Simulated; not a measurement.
# BiPt: stress in a strained cell, part 2 of 2

Aim: deform BiPt (zz strain of -1 %) and compute stress, forces and field gradients with LAPW, PAW and all-electron datasets made for the crystal.

DFT LDA; a database cell (COD). «Crystal datasets» are all-electron PAW datasets made for this crystal.

### 5 Datasets made for this crystal

input.yaml reads:

```yaml
crystal:
  lattice:
    - [4.3150001657, 0.0, 0.0]
    - [-2.1575000829, 3.7368997608, 0.0]
    - [0.0, 0.0, 5.4351]
  atoms:
    - { symbol: Bi, position: [0.3333333333, 0.6666666667, 0.25] }
    - { symbol: Bi, position: [0.6666666667, 0.3333333333, 0.75] }
    - { symbol: Pt, position: [0.0, 0.0, 0.0] }
    - { symbol: Pt, position: [0.0, 0.0, 0.5] }
kpoints:
  mp_grid: { grid: [9, 9, 6] }
scf:
  occupations: { method: fermi_dirac, width: 0.05 }
hamiltonian:
  xc: lda
  pseudopotentials: { kind: all_electron, datasets: crystal }
output:
  forces: true
  stress: true
  eigenvalues: true
  efg: { contact_densities: true }
```

Launch:

```sh
$ dft run input.yaml --threads 1 --pin off --max-ram 4096MiB --backend cpu --events-out ev --progress --plain --runs-dir out
```

What it wrote:

```text
hamiltonian.pseudopotentials.datasets: crystal makes datasets for this crystal and solves the spheres of its atoms anew in each pass: cutoff 280.0 eV, the density's 1120.0 eV; for an error of 0.50 meV an atom under PBE, 2.0 meV for the cell; an energy difference from a run of another recipe may be off by several times the error for the cell, under r2SCAN by more, where some 0.1 meV an atom stays at smaller errors; Pt in spheres of 1.355 Å, 10 of its electrons in bands, 8 on its site; Bi in spheres of 1.376 Å, 15 of its electrons in bands; only band paths and densities of states list, in semicore columns, the levels of the semicore shells that are solved separately: 5s of Pt, 5p of Pt
band count auto-derived: 31 (N_el = 50.0; filled up to band 25; 30 by the electrons, moments and atoms)
Pt, Bi: output.efg is read without spin–orbit coupling, which moves field gradients at and beside such atoms by some per cent and up to a factor of two; PAW files take it under magnetization.noncollinear and magnetization.spin_orbit
Engine: dft
Pseudopotentials: kind: all_electron
Pseudopotential: Bi, paw, valence charge 15, recommended cutoff 280 eV (normal), Koelling and Harmon's equation, gaussian nucleus
Pseudopotential: Pt, paw, valence charge 18, recommended cutoff 280 eV (normal), Koelling and Harmon's equation, gaussian nucleus
Functional definition: SPW92
  exchange = slater_x
  correlation = pw_c
Crystal: 4 atoms, lattice volume = 87.639 Å³
Basis set: ecut = 280 eV, 921 PW (Γ)
Bands: 31, of which v1, the nominal top of the filled ones, is band 25 counted from 1 (24 counted from 0)
Symmetry: 24 space group operations
Space group: P63/mmc (ITA 194), of the structure as read, at distance tolerance 4.4e-5 Å
k-points: 48 of 486
Non-local potential: Bi, projectors of the file, l = 0: 1, l = 1: 1, l = 2: 2
Non-local potential: Pt, projectors of the file, l = 0: 1, l = 1: 1, l = 2: 2
PAW form: soft (Blöchl's): semilocal exchange-correlation on the pseudo side does not see the compensation charge
PAW one-centre angular grid: Bi, 590 points (default); XC on its mesh's 1809 points in the sphere
PAW one-centre angular grid: Pt, 590 points (default); XC on its mesh's 1811 points in the sphere
Initial density: superposition of atomic densities (neutral atoms: chi_scale 0, normalization atom)
Initial wavefunctions: pseudopotential atomic-orbital guess
Functional: x = slater, c = lda
iter 1 solved again at ethr=4.81e-3 eV; its pass at ethr=1.00e-1 eV (dr2=2.40e0 eV) is discarded
SCF iter   1: F=—  HF=-2172151.782891 eV  |F-HF|=—  |Δ(HF+E_count)|=         —  Δρ=5.74e-2  dr2=2.61e0  ethr=4.81e-3  ⟨swp⟩=4.1  Hψ=7833  notcnv=0
preconditioner: auto → Kerker (q_TF=auto, 2.485 Å⁻¹)  [metal: Δε(μ)=0.056 eV  Ē_g=15.156 eV  σ=0.050 eV  W_gap=0.26  n_scr=22 (ndim 8)  ℏωp=28.0 eV  f_vac=0.000  D(μ)=1.97/eV (n_scr^D=8)]
SCF iter   2: F=—  HF=-2172151.310104 eV  |F-HF|=—  |Δ(HF+E_count)|=   4.73e-1  Δρ=2.91e-2  dr2=6.59e-1  ethr=4.81e-3  ⟨swp⟩=2.1  Hψ=2980  notcnv=0
SCF iter   3: F=—  HF=-2172151.042361 eV  |F-HF|=—  |Δ(HF+E_count)|=   2.68e-1  Δρ=8.76e-3  dr2=1.27e-1  ethr=1.32e-3  ⟨swp⟩=3.0  Hψ=3575  notcnv=0  defer=1
iter 4 solved again at ethr=1.97e-5 eV; its pass at ethr=2.55e-4 eV (dr2=9.84e-3 eV) is discarded
SCF iter   4: F=—  HF=-2172151.046861 eV  |F-HF|=—  |Δ(HF+E_count)|=   4.50e-3  Δρ=3.29e-3  dr2=9.36e-3  ethr=1.97e-5  ⟨swp⟩=2.0  Hψ=6704  notcnv=0  defer=1
SCF iter   5: F=—  HF=-2172151.044994 eV  |F-HF|=—  |Δ(HF+E_count)|=   1.87e-3  Δρ=9.58e-4  dr2=1.62e-3  ethr=1.87e-5  ⟨swp⟩=3.0  Hψ=2851  notcnv=0  defer=1
SCF iter   6: F=—  HF=-2172151.044761 eV  |F-HF|=—  |Δ(HF+E_count)|=   2.33e-4  Δρ=9.49e-4  dr2=7.99e-4  ethr=3.25e-6  ⟨swp⟩=3.0  Hψ=3563  notcnv=0
SCF iter   7: F=—  HF=-2172151.044681 eV  |F-HF|=—  |Δ(HF+E_count)|=   7.98e-5  Δρ=2.76e-4  dr2=7.49e-5  ethr=1.60e-6  ⟨swp⟩=2.0  Hψ=2702  notcnv=0
SCF iter   8: F=—  HF=-2172151.044676 eV  |F-HF|=—  |Δ(HF+E_count)|=   4.60e-6  Δρ=4.73e-5  dr2=3.78e-6  ethr=1.50e-7  ⟨swp⟩=3.0  Hψ=3160  notcnv=0
SCF iter   9: F=—  HF=-2172151.044676 eV  |F-HF|=—  |Δ(HF+E_count)|=   3.59e-7  Δρ=2.05e-5  dr2=5.25e-7  ethr=7.55e-9  ⟨swp⟩=3.0  Hψ=3282  notcnv=0
SCF iter  10: F=—  HF=-2172151.044676 eV  |F-HF|=—  |Δ(HF+E_count)|=   2.37e-8  Δρ=1.05e-5  dr2=1.17e-7  ethr=1.05e-9  ⟨swp⟩=2.0  Hψ=2702  notcnv=0
SCF iter  11: F=-2172151.044676 eV  HF=-2172151.044676 eV  |F-HF|=1.40e-9  |Δ(HF+E_count)|=   2.84e-8  Δρ=1.29e-6  dr2=1.24e-9  ethr=2.34e-10  ⟨swp⟩=3.0  Hψ=2896  notcnv=0
SCF 1 converged in 11 iterations: F = -2172151.044689 eV  dr2 = 1.24e-9
  Residual-converged pass: ⟨swp⟩=3.0  Hψ=3191  notcnv=0  max |occ|·‖R‖ = 6.6e-6 eV (tolerance 6.7e-6 eV)  dr2=1.19e-9  dr2_onsite=4.30e-10  max |Δocc| = 1.1e-9
SCF converged after 11 iterations
Free energy (F): -2172151.044689 eV
Harris-Foulkes:  -2172151.044689 eV  (|F-HF|=1.40e-9)
Internal energy: -2172151.026059 eV  (E = F + TS)
E sigma→0 (E₀):  -2172151.035374 eV
Entropy (-TS):   -0.018630 eV (-4.658 meV/atom)
Past the cutoff: the bands carry plane waves up to 1.75 times it, of which those up to 1.5 times it add -0.000392 eV an atom, each by itself; the spheres take 0.000437 eV an atom off the energy for waves past 1.75 times it
By the cutoff:   a pressure is off by up to 0.008 GPa (1.2 times the spheres' own share and the shells' term, over an atom's volume, and 0.004 GPa: a bound that held against runs at twice the plane waves)
Past the cutoffs: a stress includes 0.0019 GPa for waves and charges beyond them, in addition to the slope of what the spheres take
In the spheres:  the bands' charges fall short by 7.5e-7 e at most (sound up to 1e-3), those of shells solved beside the bands by 5.0e-7 e (sound up to 5e-4)
Fermi energy:    21.003310 eV
--- Per-component energies (eV) ---
  The terms above E_closure are by the made datasets' own strengths, without shells solved beside the bands.
--- Forces (eV/Å), atoms counted from 1 ---
  atom   1  Bi    -0.00000000     0.00000000     0.00000000
  atom   2  Bi     0.00000000    -0.00000000    -0.00000000
  atom   3  Pt     0.00000000     0.00000000    -0.00000000
  atom   4  Pt    -0.00000000     0.00000000     0.00000000
  max |Σ_I F_I| component: 1.84e-30 eV/Å
--- Stress (GPa, compression-positive) ---
        1.249009       0.000000       0.000000
        0.000000       1.249009      -0.000000
        0.000000      -0.000000       1.307871
  P = ⅓ Tr σ = 1.2686 GPa (12.686 kbar)
  It holds what live shells' own plane waves past their cutoff add
--- PAW observables at the nuclei: V_zz in 10²¹ V/m², potentials from the cell's mean, atoms counted from 1 ---
  atom   1  Bi V_zz =    +2.857378   η = 0.0000   by run symmetry: allowed
            electrostatic potential = -17831.421177 V   contact ρ = 17824245.941697 e/Å³
  atom   2  Bi V_zz =    +2.857378   η = 0.0000   by run symmetry: allowed
            electrostatic potential = -17831.421177 V   contact ρ = 17824245.941697 e/Å³
  atom   3  Pt V_zz =   -12.616795   η = 0.0000   by run symmetry: allowed
            electrostatic potential = -16115.438596 V   contact ρ = 12031263.154535 e/Å³
  atom   4  Pt V_zz =   -12.616795   η = 0.0000   by run symmetry: allowed
            electrostatic potential = -16115.438596 V   contact ρ = 12031263.154535 e/Å³
--- Band table (eV; the first three rows and the last of 48) ---
  k-point 0: bands = ["-1.9177", "-1.9177", "-1.8748", "-1.8748", "-1.8644", "-1.8622", "-1.8622", "-1.8361", "-1.8159", "-1.8159", "7.4802", "10.7154", "14.6982", "15.3680", "15.5185", "15.5185", "16.9670", "16.9670", "18.0181", "18.0181", "19.3391", "19.3391", "21.2466", "21.2466", "22.1881", "22.9301", "23.2667", "23.9154", "24.5431"]
  k-point 1: bands = ["-1.9146", "-1.9146", "-1.8774", "-1.8774", "-1.8622", "-1.8594", "-1.8594", "-1.8377", "-1.8194", "-1.8194", "7.6177", "10.3007", "15.2364", "15.6061", "15.6425", "15.6425", "17.0694", "17.0694", "17.7910", "17.7910", "18.9691", "18.9691", "21.2153", "21.7397", "21.7397", "21.8872", "24.0630", "24.4429", "24.4429"]
  k-point 2: bands = ["-1.9063", "-1.9063", "-1.8847", "-1.8847", "-1.8564", "-1.8517", "-1.8517", "-1.8423", "-1.8286", "-1.8286", "8.0211", "9.4736", "16.0026", "16.0026", "16.2592", "16.3415", "17.2190", "17.2190", "17.3643", "17.3643", "18.3680", "18.3680", "19.8403", "20.4086", "22.6420", "22.6420", "24.1094", "24.1094", "25.2215"]
  k-point 47: bands = ["-1.8871", "-1.8871", "-1.8737", "-1.8737", "-1.8595", "-1.8595", "-1.8567", "-1.8567", "-1.8194", "-1.8194", "9.6370", "9.6370", "15.5571", "15.5571", "15.6502", "15.6502", "16.9991", "16.9991", "17.6518", "17.6518", "17.9209", "17.9209", "18.8876", "18.8876", "19.4650", "19.4650", "25.7080", "25.7080", "26.7660"]
```

Wall time 28 s (1 thread of Arm Neoverse V2, shared host); peak memory 0.9 GiB.

Result: pressure 1.27 GPa; no gap; Vzz Bi1 2.86 (η = 0.00), Pt3 -12.62 (η = 0.00) (10²¹ V/m²).

### 6 Stress and forces compared

Stress (GPa, compression positive):

```csv
method,xx,yy,zz,yz,xz,xy
LAPW,1.25,1.25,1.31,0.00,0.00,0.00
PAW,1.23,1.23,1.29,0.00,0.00,0.00
crystal datasets,1.25,1.25,1.31,0.00,0.00,0.00
```

```
          method  pressure (GPa)  Vzz Bi1 (10²¹ V/m²)  Vzz Pt3 (10²¹ V/m²)  SCF cycles, by the record's count
            LAPW            1.27                    –                    –                                  7
             PAW            1.25                 2.72               -12.35                                  6
crystal datasets            1.27                 2.86               -12.62                                 11
```

### 7 Results

The summary covers parts 1 to 2.

| quantity | value |
| --- | --- |
| pressure | LAPW 1.27, PAW 1.25, crystal datasets 1.27 GPa |
| largest shear or deviatoric stress (LAPW) | 0.04 GPa |

In words: The largest part of the stress beyond the pressure is 0.04 GPa in size, in the zz component; the atoms are carried along and not relaxed. No run of the undeformed cell stands beside it, so pressure and stress hold what the given cell had before the change, as far as its symmetry allows. PAW: stress within 0.03 GPa of LAPW. Crystal datasets: stress within 0.01 GPa of LAPW. Spin-orbit coupling is left out, though the cell holds Bi; in elements this heavy it can shift bands and gaps by tenths of an eV.
